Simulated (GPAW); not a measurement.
Runs of GPAW 26.7.0 on Sn3Se. Symmetry: Pm-3m, No. 221, cubic system. Conventional cell: a = 4.742 Å, b = 4.742 Å, c = 4.742 Å, α = 90.00°, β = 90.00°, γ = 90.00°. Sn (site symmetry 4/mmm) is surrounded by 8 Sn at 3.35 Å and 4 Se at 3.35 Å. Se (site symmetry m-3m) is surrounded by 12 Sn at 3.35 Å. The cell comes from a database or a generator and needn't be the stable form of this composition.

```csv
level,gap on the mesh (eV),pressure (GPa),relaxed volume (Å³/atom)
PBEsol+D3,none,0.0,24.67
PBEsol+D4,none,0.0,24.42
PBEsol,none,0.0,(b)
PBEsol+D3(BJ)+ATM,none,-0.1,24.11
PBEsol+D3(BJ),none,-0.1,(a)
```

Alike in all rows: task relaxation of cell and atoms; potentials or basis PAW data sets generated in the run's folder for this functional, pw; no spin polarisation; cell relaxed; k mesh 6 × 6 × 6; cutoff (eV) 600; smearing fermi-dirac 0.05 eV.

Estimate the missing entries.

(a) 23.99; (b) 25.15.

Caveats: the real-space grid changes only in steps as the cell moves; pairwise dispersion overbinds metals, which lowers pressure and volume (some runs).

A k mesh can miss the band edges, and the runs leave out spin-orbit coupling on Se, Sn.

A gap of «none» marks a metal or a gap under the smearing width.

Timing: 5 timed runs behind this (inputs of 4 atoms) took 3 to 3.2 min of wall time each (median 3.2 min), on one thread of Arm Neoverse V1. Among them: PBEsol cell relaxation, 3 min; PBEsol+D3 cell relaxation, 3.1 min; PBEsol+D3(BJ) cell relaxation, 3.2 min; PBEsol+D4 cell relaxation, 3.2 min. Each time covers all that its run computed. The hosts were shared with other jobs, which can slow a run.
